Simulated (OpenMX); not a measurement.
Crystal: CaC2.

```
Ca C
1.0
    -1.93430    1.93430    3.20211
     1.93430   -1.93430    3.20211
     1.93430    1.93430   -3.20211
Ca C
1 2
Direct
  0.00000 0.00000 0.00000
  0.40211 0.40211 0.00000
  0.59789 0.59789 0.00000
```

The cell comes from a database or a generator and needn't be the stable form of this composition.

| Item | Value |
| --- | --- |
| Program | OpenMX 3.8.5 |
| Task | single point |
| Functional | PBE |
| Potentials or basis | OpenMX 2013 PBE set, Ca9.0-s3p2d1, C6.0-s2p2d1, grid cutoff 300 Ry |
| k mesh | 11 × 11 × 11 |
| Occupations | fermi-dirac, width 0.05 eV |
| Spin | no spin polarisation |

On this cell: pressure 2.5 GPa; largest force 1.412 eV/Å; band gap on the k mesh 1.32 eV, indirect (least direct gap 2.38 eV).

The same run follows on a disturbed copy (atoms moved at random, drawn with an rms of 0.05 Å):

```xyz
3
Lattice="-1.9343 1.9343 3.2021 1.9343 -1.9343 3.2021 1.9343 1.9343 -3.2021" Properties=species:S:1:pos:R:3 pbc="T T T"
Ca    0.0365    0.0039    0.0470
C    -0.0045   -0.0048    2.6151
C     0.0050    0.0001    3.8714
```

**Question.** What does the disturbed cell give?

**Answer.** The energy moves by -0.4 meV/atom; pressure 2.2 GPa; largest force 1.218 eV/Å; band gap on the k mesh 1.31 eV, indirect (least direct gap 2.37 eV).

Forces on the atoms (eV/Å):
```
Ca  -0.089 -0.021 -0.032
C    0.055  0.014 -1.187
C    0.028 -0.004  1.217
```

Run times: of two timed runs behind this (PBE single point; inputs of 3 atoms), the shorter needed 2.5 min of wall time and the longer 2.7 min, on one thread of Arm Neoverse N1. Launch command: `openmx CaC2.dat -nt 1 > CaC2.std`. The hosts were shared with other jobs, which can slow a run.
